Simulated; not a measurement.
# C6H5NO: up Jacob's ladder to CCSD(T)

Aim: compute C6H5NO with functionals from several rungs and with coupled cluster, and see how far each lands from CCSD(T) at the basis-set limit for the atomisation energy.

The runs use an electronic-structure code, Gaussian basis; functionals in def2-TZVPP, the program's frozen cores in correlated methods.

Levels to be run: LDA (SPW92), PBE-D4, revPBE-D4, BLYP-D4, r2SCAN-D4, B97M-V, PBE0-D4, B3LYP-D4, r2SCANh-D4, r2SCAN0-D4, HSE06-D4, BHLYP-D4, CAM-B3LYP-D4, LC-ωPBE, ωB97X-V, ωB97M-V, B2PLYP, PBE-QIDH; CCSD(T)/def2-SVP; CCSD(T)/def2-TZVPP; MP2/def2-QZVPP; extrapolation to the limit; RPA on PBE.

### Step 1. The relaxed structure

All runs share one geometry, relaxed beforehand with PBE0-D4 in a triple-zeta def2 set.

SMILES `O=Nc1ccccc1`, 13 atoms, charge 0, spin multiplicity 1.

Atoms are counted from 1 here; the program's logs count them from 0.

Bond lengths: O1–N2 1.202 Å, N2–C3 1.433 Å, C3–C4 1.388 Å, C3–C8 1.392 Å, C4–C5 1.385 Å, C4–H9 1.084 Å, C5–C6 1.387 Å, C5–H10 1.083 Å, C6–C7 1.394 Å, C6–H11 1.084 Å, C7–C8 1.380 Å, C7–H12 1.084 Å, C8–H13 1.083 Å. Angles: O1–N2–C3 115.3°, N2–C3–C4 115.2°, N2–C3–C8 123.5°, C4–C3–C8 121.3°, C3–C4–C5 119.5°, C3–C4–H9 118.5°, C5–C4–H9 122.0°, C4–C5–C6 119.5°, C4–C5–H10 120.3°, C6–C5–H10 120.2°, C5–C6–C7 120.7°, C5–C6–H11 119.7°, C7–C6–H11 119.6°, C6–C7–C8 120.1°, C6–C7–H12 119.8°, C8–C7–H12 120.1°, C3–C8–C7 118.9°, C3–C8–H13 119.0° and more.

### Step 2. LDA

This LDA is Slater exchange with PW92 correlation.

in.yaml

```yaml
crystal:
  periodic: [false, false, false]
  atoms:
    - {symbol: O, position_ang: [0.492199, -1.940359, 2.529108]}
    - {symbol: N, position_ang: [-0.140311, -0.937573, 2.331572]}
    - {symbol: C, position_ang: [-0.054994, -0.410337, 1.001322]}
    - {symbol: C, position_ang: [-0.786339, 0.747648, 0.776883]}
    - {symbol: C, position_ang: [-0.767019, 1.333140, -0.478394]}
    - {symbol: C, position_ang: [-0.017460, 0.753541, -1.491499]}
    - {symbol: C, position_ang: [0.714350, -0.409311, -1.258701]}
    - {symbol: C, position_ang: [0.699341, -0.997458, -0.010547]}
    - {symbol: H, position_ang: [-1.357692, 1.165746, 1.597945]}
    - {symbol: H, position_ang: [-1.332888, 2.237214, -0.668571]}
    - {symbol: H, position_ang: [0.000039, 1.208980, -2.475203]}
    - {symbol: H, position_ang: [1.295057, -0.850026, -2.060755]}
    - {symbol: H, position_ang: [1.255727, -1.901206, 0.206841]}
basis:
  gaussian: {orbitals: def2-TZVPP}
hamiltonian: {xc: lda}
output: {orbitals: {seedname: orbitals}}
```

The run is started by

```console
dft run in.yaml --threads 2 --pin off --events-out ev --progress --plain --max-ram 32768MiB --backend cuda --devices 0, --max-vram 18GiB
```

After this run come: PBE-D4 (GGA); revPBE-D4 (GGA); BLYP-D4 (GGA); r2SCAN-D4 (meta-GGA); B97M-V (meta-GGA); PBE0-D4 (hybrid); B3LYP-D4 (hybrid); r2SCANh-D4 (hybrid); r2SCAN0-D4 (hybrid); HSE06-D4 (hybrid); BHLYP-D4 (hybrid); CAM-B3LYP-D4 (range-separated); LC-ωPBE (range-separated); ωB97X-V (range-separated); ωB97M-V (range-separated); B2PLYP (double hybrid); PBE-QIDH (double hybrid); CCSD(T) in def2-SVP; CCSD(T) in def2-TZVPP; MP2 in def2-QZVPP; RPA on PBE orbitals.

Before running them: what should the planned runs give, taken together? Wanted: atomisation energy, CCSD(T)/CBS; farthest beyond LDA; mean size of error, GGA; mean size of error, meta-GGA; mean size of error, hybrid; mean size of error, range-separated; mean size of error, double hybrid; gap, smallest and largest; T1 diagnostic.

As calculated:

| quantity | value |
| --- | --- |
| atomisation energy, CCSD(T)/CBS | 6079.8 kJ/mol |
| functionals within 30.4 kJ/mol (0.5 %) | r2SCANh-D4, B2PLYP |
| farthest beyond LDA | PBE-D4 (+341.1 kJ/mol) |
| mean size of error, GGA | 202.0 kJ/mol |
| mean size of error, meta-GGA | 70.3 kJ/mol |
| mean size of error, hybrid | 109.8 kJ/mol |
| mean size of error, range-separated | 47.3 kJ/mol |
| mean size of error, double hybrid | 22.3 kJ/mol |
| gap, smallest and largest | 0.89 eV (LDA (SPW92)), 8.89 eV (LC-ωPBE) |
| T1 diagnostic | 0.0136 |
| triples share of the correlation energy | 5.1 % |

**Reading.** LDA overbinds by 1134.6 kJ/mol (19 %). PBE-D4 is off by +341.1 kJ/mol. Double hybrids carry the basis error of their MP2 part in triple zeta, and no dispersion term here, so their miss is partly the set-up's. Taken by rung, double hybrid functionals do best (22.3 kJ/mol on average) and GGA ones worst beyond LDA (202.0 kJ/mol). Misses under about 30.4 kJ/mol are within the doubt on the reference itself, which lacks core-valence correlation, relativity and higher excitations. Hartree-Fock recovers 69 % of the binding; the rest is correlation. CCSD(T) in def2-SVP is off by -247.7 kJ/mol, more than most functionals: a good method in a small basis is no reference. Orbital gaps span 0.9 to 8.9 eV; exact exchange widens them. Against the measured enthalpy of formation, CCSD(T)/CBS is off by +29.4 kJ/mol and PBE-D4 by -311.8 kJ/mol. Left out at every level are anharmonicity, which would lower the calculated values a little, and the spin-orbit lowering of the O, C atoms, which would raise them a little; core-valence correlation, missing in the reference, would lower it. The restricted reference is unstable towards a spin-broken one.

**Sources of the measured values.**

From Active Thermochemical Tables 1.112, for the gas of C6H5NO at 298.15 K: enthalpy of formation 198.6 ± 1.5 kJ/mol.

Time and hardware: 23 of the runs behind this (inputs of 13 atoms) took 3.6 s to 2.9 min of wall time each (median 6 s), on one NVIDIA H100 GPU, with 2 threads of AMD EPYC 7R13. For example: BLYP-D4/def2-TZVPP single point, 3.6 s; BHLYP-D4/def2-TZVPP single point, 4.4 s; wB97X-V/def2-TZVPP single point, 5.5 s; r2SCANh-D4/def2-TZVPP single point, 6 s; wB97M-V/def2-TZVPP single point, 8.5 s; PBE0-D4/def2-TZVP vibrational analysis, 2.9 min. This isn't a like-for-like benchmark. The hosts and some GPUs were shared, so the times are rough. The program was a development build.
